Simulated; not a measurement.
**GaH₄+ (triplet): correlated methods under varied settings at distance Ga1–H4 = 2.011 Å**

What do other methods and options give for GaH₄+ (triplet) at this geometry, and how long do they take?

The runs use an electronic-structure code, Gaussian basis; the settings change from run to run.

29 further runs of the same task are left out: 10 for a known fault of the program, 12 that didn't finish, 7 set aside as unsound or not needed. Runs told in other sessions of the task aren't counted.

### 1 The geometry

The geometry derives from a PBE0/def2-TZVP stationary point (not a proven minimum). One bond is set to the value named and the two fragments are kept rigid. No spin-orbit coupling is included. The filled d shell of Ga may be among the frozen orbitals whatever the setting's name suggests.

5 atoms, charge 1, spin multiplicity 3.

Atoms are counted from 1 here; the program's logs count them from 0.

Bond lengths: Ga1–H2 1.643 Å, Ga1–H3 1.643 Å, Ga1–H5 1.643 Å. Angles: H2–Ga1–H3 69.0°, H2–Ga1–H5 132.8°, H3–Ga1–H5 132.8°.

Coordinates:

```xyz
5
GaH4
Ga    0.0020   -0.0020    0.0042
H     0.6545    0.6621    1.3580
H    -0.6605   -0.6561    1.3580
H    -0.7985    0.7966   -1.6588
H     0.6661   -0.6645   -1.3448
```

### 2 NEVPT2(16,9)/def2-mTZVP

in.yaml reads:

```yaml
crystal:
  periodic: [false, false, false]
  atoms:
    - {symbol: Ga, position_ang: [0.002001, -0.001997, 0.004158]}
    - {symbol: H, position_ang: [0.654506, 0.662109, 1.358027]}
    - {symbol: H, position_ang: [-0.660513, -0.656090, 1.358039]}
    - {symbol: H, position_ang: [-0.798540, 0.796598, -1.658822]}
    - {symbol: H, position_ang: [0.666097, -0.664503, -1.344849]}
basis:
  gaussian: {orbitals: def2-mTZVP}
total_charge: 1
magnetization: {spin_polarized: false, initial_magnetization: 2}
hamiltonian: {pseudopotentials: {relativity: scalar}}
correlation: {method: sc_nevpt2, electrons: valence, active_space: {window: {electrons: 16, orbitals: 9}}}
```

Started as:

```
dft run in.yaml --threads 1 --pin off --events-out ev --progress --plain --max-ram 2393MiB
```

The program printed:

```text
Functional definition: HF
  name "HF"
  cite "Fock, Z. Phys. 61, 126 (1930) doi:10.1007/BF01340294"
  parent pbe
  exchange = exact_x
  correlation = 0
477 factors; integrals over basis functions are off by at most 5.0e-4 eV
mean field evaluation 1: about -52793.3235 eV, gradient 7.8e0 eV
mean field evaluation 2: about -52793.3243 eV, gradient 7.8e0 eV
mean field evaluation 4: about -52794.0332 eV, gradient 1.4e0 eV
mean field evaluation 8: about -52794.1131 eV, gradient 1.1e-1 eV
mean field evaluation 16: about -52794.1076 eV, gradient 3.3e-1 eV
mean field -52794.11322906 eV, -1940.1478760328 hartree, gradient 1.5e-6 eV, S^2 2.000000; 2 other end points of the search recorded, 0 dependent functions left out
reference -52794.11322906 eV, -1940.1478760328 hartree; 18, 16 occupied and 30, 32 virtual orbitals, 477 factors
state -52794.11355810 eV, -1940.1478881246 hartree
state -52794.11355810 eV, -1940.1478881246 hartree; corrected -52798.45964248 eV, -1940.3076037798 hartree
Total energy: -52798.45964248 eV, -1940.3076037798 hartree
Relativity: scalar
```

It took 0.66 s on 1 thread of INTEL XEON PLATINUM 8581C at 2.30GHz, shared host.

From the report: 36 determinants; active occupations 2.00, 2.00, 2.00, 2.00, 2.00, 2.00, 2.00, 1.00, 1.00.

### 3 MRCISD+Q(relaxed)(4,4)/STO-3G

Changes to in.yaml since step 2:

```diff
@@ -9,6 +9,5 @@
 basis:
-  gaussian: {orbitals: def2-mTZVP}
+  gaussian: {orbitals: STO-3G}
 total_charge: 1
 magnetization: {spin_polarized: false, initial_magnetization: 2}
-hamiltonian: {pseudopotentials: {relativity: scalar}}
-correlation: {method: sc_nevpt2, electrons: valence, active_space: {window: {electrons: 16, orbitals: 9}}}
+correlation: {method: fic_mrcisd_q_relaxed, electrons: valence, active_space: {window: {electrons: 4, orbitals: 4}}}
```

The command is unchanged.

The program printed, cut to the lines that bear on the results:

```text
Functional definition: HF
  name "HF"
  cite "Fock, Z. Phys. 61, 126 (1930) doi:10.1007/BF01340294"
  parent pbe
[...]
227 factors; integrals over basis functions are off by at most 7.8e-5 eV
[...]
mean field -51779.47213920 eV, -1902.8605037288 hartree, gradient 2.3e-6 eV, S^2 2.000000; 18 other end points of the search recorded, 0 dependent functions left out
reference -51779.47213920 eV, -1902.8605037288 hartree; 18, 16 occupied and 4, 6 virtual orbitals, 227 factors
state -51780.07907239 eV, -1902.8828081121 hartree
contracted CI cycle   1: correlation 0.00000000 eV, 0.0000000000 hartree, residual 6.17e0 eV
contracted CI cycle   2: correlation -1.29224630 eV, -0.0474891758 hartree, residual 1.66e0 eV
contracted CI cycle   3: correlation -1.39710005 eV, -0.0513424799 hartree, residual 6.17e-1 eV
[...]
contracted CI cycle  11: correlation -1.52592723 eV, -0.0560767915 hartree, residual 2.84e-2 eV
contracted CI cycle  12: correlation -1.52596173 eV, -0.0560780592 hartree, residual 1.80e-2 eV
contracted CI cycle  13: correlation -1.52597783 eV, -0.0560786508 hartree, residual 1.33e-2 eV
contracted CI cycle  14: correlation -1.52598644 eV, -0.0560789672 hartree, residual 8.99e-3 eV
contracted CI cycle  15: correlation -1.52598975 eV, -0.0560790890 hartree, residual 6.34e-3 eV
contracted CI cycle  16: correlation -1.52599139 eV, -0.0560791491 hartree, residual 4.42e-3 eV
contracted CI cycle  17: correlation -1.52599220 eV, -0.0560791791 hartree, residual 2.55e-3 eV
contracted CI cycle  18: correlation -1.52599243 eV, -0.0560791874 hartree, residual 1.24e-3 eV
state -51779.37786119 eV, -1902.8570390759 hartree; corrected -51781.00063541 eV, -1902.9166749287 hartree
state -51780.07907239 eV, -1902.8828081121 hartree; corrected -51781.60289049 eV, -1902.9388073946 hartree
Total energy: -51781.60289049 eV, -1902.9388073946 hartree
```

Wall time 1.7 s (1 thread of INTEL XEON PLATINUM 8581C at 2.30GHz, shared host).

From the report: 36 determinants; active occupations 1.95, 1.00, 1.00, 0.05.

### 4 BCCD on ROHF/cc-pVDZ

Changes to in.yaml since step 3:

```diff
@@ -9,5 +9,5 @@
 basis:
-  gaussian: {orbitals: STO-3G}
+  gaussian: {orbitals: cc-pVDZ, fitting: {mean_field: def2-universal-jkfit}, point_charges: [{charge: -0.50, position_ang: [5.545, 0.007, 0.757]}]}
 total_charge: 1
 magnetization: {spin_polarized: false, initial_magnetization: 2}
-correlation: {method: fic_mrcisd_q_relaxed, electrons: valence, active_space: {window: {electrons: 4, orbitals: 4}}}
+correlation: {method: bccd, electrons: outside_noble_gas, diis_vectors: 2}
```

The command is unchanged.

The program printed, cut to the lines that bear on the results:

```text
Functional definition: HF
  name "HF"
  cite "Fock, Z. Phys. 61, 126 (1930) doi:10.1007/BF01340294"
  parent pbe
[...]
338 factors; integrals over basis functions are off by at most 5.0e-1 eV
[...]
mean field -52384.40780856 eV, -1925.0914795378 hartree, gradient 1.6e-6 eV, S^2 2.000000; 3 other end points of the search recorded, 0 dependent functions left out
determinant -52384.40780856 eV, -1925.0914795378 hartree, with singles and doubles -52387.07817846 eV, -1925.1896138216 hartree
determinant -52381.31964778 eV, -1924.9779917224 hartree, with singles and doubles -52384.00328424 eV, -1925.0766135430 hartree
14 core orbitals not correlated: weight in the atoms' cores, before any rotation towards them, 0.999 or more for the frozen orbitals, at most 0.001 for the correlated occupied ones
reference -52384.40780856 eV, -1925.0914795378 hartree; 4, 2 occupied and 29, 31 virtual orbitals, 338 factors
second order -1.79484989 eV of doubles, -0.15091726 eV of singles
cycle   1  -2.65377229 eV  change   -1.5e-1 eV  update   2.3e-2
[...]
cycle  15  -2.65818581 eV  change    2.2e-6 eV  update   3.0e-6
Total energy: -52387.06599437 eV, -1925.1891660645 hartree
```

Run time: 0.81 s. Hardware: 1 thread of INTEL XEON PLATINUM 8581C at 2.30GHz, shared host.

From the report: correlation -2.6582 eV; largest double amplitude 0.06.

### 5 BCCD on UHF/cc-pVDZ

in.yaml reads:

```yaml
crystal:
  periodic: [false, false, false]
  atoms:
    - {symbol: Ga, position_ang: [0.002001, -0.001997, 0.004158]}
    - {symbol: H, position_ang: [0.654506, 0.662109, 1.358027]}
    - {symbol: H, position_ang: [-0.660513, -0.656090, 1.358039]}
    - {symbol: H, position_ang: [-0.798540, 0.796598, -1.658822]}
    - {symbol: H, position_ang: [0.666097, -0.664503, -1.344849]}
basis:
  gaussian: {orbitals: cc-pVDZ}
total_charge: 1
magnetization: {spin_polarized: true, initial_magnetization: 2}
correlation: {method: bccd, electrons: outside_noble_gas}
accuracy: high
```

The command is unchanged.

The program printed, cut to the lines that bear on the results:

```text
Functional definition: HF
  name "HF"
  cite "Fock, Z. Phys. 61, 126 (1930) doi:10.1007/BF01340294"
  parent pbe
[...]
1032 factors; integrals over basis functions are off by at most 4.6e-9 eV
[...]
mean field -52383.45053368 eV, -1925.0563003347 hartree, gradient 3.3e-8 eV, S^2 2.042893; 1 other end points of the search recorded, 0 dependent functions left out
determinant -52383.45053368 eV, -1925.0563003347 hartree, with singles and doubles -52385.82224804 eV, -1925.1434592299 hartree
determinant -52380.31064702 eV, -1924.9409116282 hartree, with singles and doubles -52382.81404721 eV, -1925.0329098882 hartree
14 core orbitals not correlated: weight in the atoms' cores, before any rotation towards them, 0.999 or more for the frozen orbitals, at most 0.002 for the correlated occupied ones
reference -52383.45053368 eV, -1925.0563003347 hartree; 4, 2 occupied and 29, 31 virtual orbitals, 1032 factors
second order -1.66215677 eV of doubles, -0.00000000 eV of singles
cycle   1  -2.34791694 eV  change   -1.4e-1 eV  update   2.1e-2
[...]
cycle  24  -2.35855140 eV  change  -7.1e-11 eV  update  4.6e-10
Total energy: -52385.80908508 eV, -1925.1429755001 hartree
```

Wall time 2.1 s (1 thread of INTEL XEON PLATINUM 8581C at 2.30GHz, shared host).

From the report: ⟨S²⟩ of the determinant 2.043 (pure triplet: 2.00); correlation -2.3586 eV; largest double amplitude 0.06.

### 6 CASCI(2,4)/cc-pVDZ

Changes to in.yaml since step 5:

```diff
@@ -11,4 +11,3 @@
 total_charge: 1
-magnetization: {spin_polarized: true, initial_magnetization: 2}
-correlation: {method: bccd, electrons: outside_noble_gas}
-accuracy: high
+magnetization: {spin_polarized: false, initial_magnetization: 2}
+correlation: {active_space: {window: {electrons: 2, orbitals: 4}, fixed_orbitals: true}}
```

Launched as before.

The program printed:

```text
Functional definition: HF
  name "HF"
  cite "Fock, Z. Phys. 61, 126 (1930) doi:10.1007/BF01340294"
  parent pbe
  exchange = exact_x
  correlation = 0
492 factors; integrals over basis functions are off by at most 2.3e-3 eV
mean field evaluation 1: about -52382.4279 eV, gradient 7.5e0 eV
mean field evaluation 2: about -52382.4383 eV, gradient 7.5e0 eV
mean field evaluation 4: about -52383.0832 eV, gradient 1.3e0 eV
mean field evaluation 8: about -52383.1588 eV, gradient 6.5e-4 eV
mean field evaluation 16: about -52381.1507 eV, gradient 1.0e1 eV
mean field -52383.15877161 eV, -1925.0455782762 hartree, gradient 2.9e-6 eV, S^2 2.000000; 2 other end points of the search recorded, 0 dependent functions left out
reference -52383.15877161 eV, -1925.0455782762 hartree; 18, 16 occupied and 29, 31 virtual orbitals, 492 factors
state -52383.15933508 eV, -1925.0455989836 hartree
Total energy: -52383.15933508 eV, -1925.0455989836 hartree
```

Run time: 0.42 s. Hardware: 1 thread of INTEL XEON PLATINUM 8581C at 2.30GHz, shared host.

From the report: 8 determinants; active occupations 1.00, 1.00, 0.00, 0.00.

### 7 MRCISD+Q(relaxed)(6,6)/cc-pVDZ

Changes to in.yaml since step 6:

```diff
@@ -12,2 +12,3 @@
 magnetization: {spin_polarized: false, initial_magnetization: 2}
-correlation: {active_space: {window: {electrons: 2, orbitals: 4}, fixed_orbitals: true}}
+hamiltonian: {pseudopotentials: {relativity: none}}
+correlation: {method: fic_mrcisd_q_relaxed, electrons: outside_noble_gas, active_space: {window: {electrons: 6, orbitals: 6}}}
```

The command is unchanged.

The program printed, cut to the lines that bear on the results:

```text
Functional definition: HF
  name "HF"
  cite "Fock, Z. Phys. 61, 126 (1930) doi:10.1007/BF01340294"
  parent pbe
[...]
492 factors; integrals over basis functions are off by at most 2.3e-3 eV
[...]
mean field -52383.15877161 eV, -1925.0455782762 hartree, gradient 2.9e-6 eV, S^2 2.000000; 2 other end points of the search recorded, 0 dependent functions left out
reference -52383.15877161 eV, -1925.0455782762 hartree; 18, 16 occupied and 29, 31 virtual orbitals, 492 factors
state -52384.26186277 eV, -1925.0861161289 hartree
contracted CI cycle   1: correlation 0.00000000 eV, 0.0000000000 hartree, residual 8.64e0 eV
contracted CI cycle   2: correlation -1.44014677 eV, -0.0529244175 hartree, residual 2.16e0 eV
contracted CI cycle   3: correlation -1.54011726 eV, -0.0565982655 hartree, residual 8.63e-1 eV
contracted CI cycle   4: correlation -1.55999995 eV, -0.0573289407 hartree, residual 3.83e-1 eV
[...]
contracted CI cycle   9: correlation -1.77910950 eV, -0.0653810683 hartree, residual 2.07e-2 eV
contracted CI cycle  10: correlation -1.77911971 eV, -0.0653814432 hartree, residual 9.03e-3 eV
contracted CI cycle  11: correlation -1.77912175 eV, -0.0653815185 hartree, residual 4.22e-3 eV
contracted CI cycle  12: correlation -1.77912218 eV, -0.0653815343 hartree, residual 2.01e-3 eV
contracted CI cycle  13: correlation -1.77912227 eV, -0.0653815376 hartree, residual 8.61e-4 eV
state -52384.03544900 eV, -1925.0777955761 hartree; corrected -52385.90782675 eV, -1925.1466041893 hartree
state -52384.03544900 eV, -1925.0777955761 hartree; corrected -52385.90782675 eV, -1925.1466041893 hartree
the orbitals are reached from a further start. From the first start the search ends at -52384.26181418 eV, -1925.0861143433 hartree
WARN: the results are in doubt because another end's mean lies 0.226 eV lower, and its corrected mean 0.002 eV higher
Total energy: -52385.90782675 eV, -1925.1466041893 hartree
In doubt: another end's mean lies 0.226 eV lower, and its corrected mean 0.002 eV higher
```

Run time: 2.4 s. Hardware: 1 thread of INTEL XEON PLATINUM 8581C at 2.30GHz, shared host.

From the report: 192 determinants; active occupations 2.00, 1.95, 1.00, 1.00, 0.04, 0.01. The program marks this result as in doubt; its last lines say why.

### 8 The runs in one table

Where basis and cores are those of an earlier FCI/cc-pVDZ run (-52385.8798 eV), and the records show the same count of frozen orbitals and kind of state, the miss against it is given; a blank cell means that this couldn't be shown. † marks a result that the program doubts.

| level | correlated | functions | energy (eV) | from FCI (meV) | time |
| --- | --- | --- | --- | --- | --- |
| NEVPT2(16,9)/def2-mTZVP (relativity set) | valence | 48 | -52798.4596 |  | 0.66 s |
| MRCISD+Q(relaxed)(4,4)/STO-3G | valence | 22 | -51781.6029 |  | 1.7 s |
| BCCD on ROHF/cc-pVDZ (beside a point charge) | outside noble gas | 47 | -52387.0660 |  | 0.81 s |
| BCCD on UHF/cc-pVDZ | outside noble gas | 47 | -52385.8091 | 70.7 | 2.1 s |
| CASCI(2,4)/cc-pVDZ |  | 47 | -52383.1593 | 2720.5 | 0.42 s |
| MRCISD+Q(relaxed)(6,6)/cc-pVDZ † | outside noble gas | 47 | -52385.9078 |  | 2.4 s |

### 9 Summary of results

| quantity | value |
| --- | --- |
| runs | 6 |
| quickest | CASCI(2,4)/cc-pVDZ, 0.42 s |
| slowest | MRCISD+Q(relaxed)(6,6)/cc-pVDZ †, 2.4 s |

**Reading.** Total energies in different bases, with other cores or another treatment of relativity can't be set against each other. «valence» and «outside noble gas» are the program's key words; the logs give how many orbitals each freezes, and for Ga to Kr the 3d shell needn't follow the word's plain sense. MRCISD+Q(relaxed)(6,6)/cc-pVDZ † took 6 times as long as CASCI(2,4)/cc-pVDZ; the jobs differ in more than the method. Hartree-Fock, CASSCF and CASCI lack dynamic correlation by design.

Hardware for the timed runs behind this: one thread of Intel Xeon Platinum 8581C. The machines were shared with other jobs. The program was a development build.
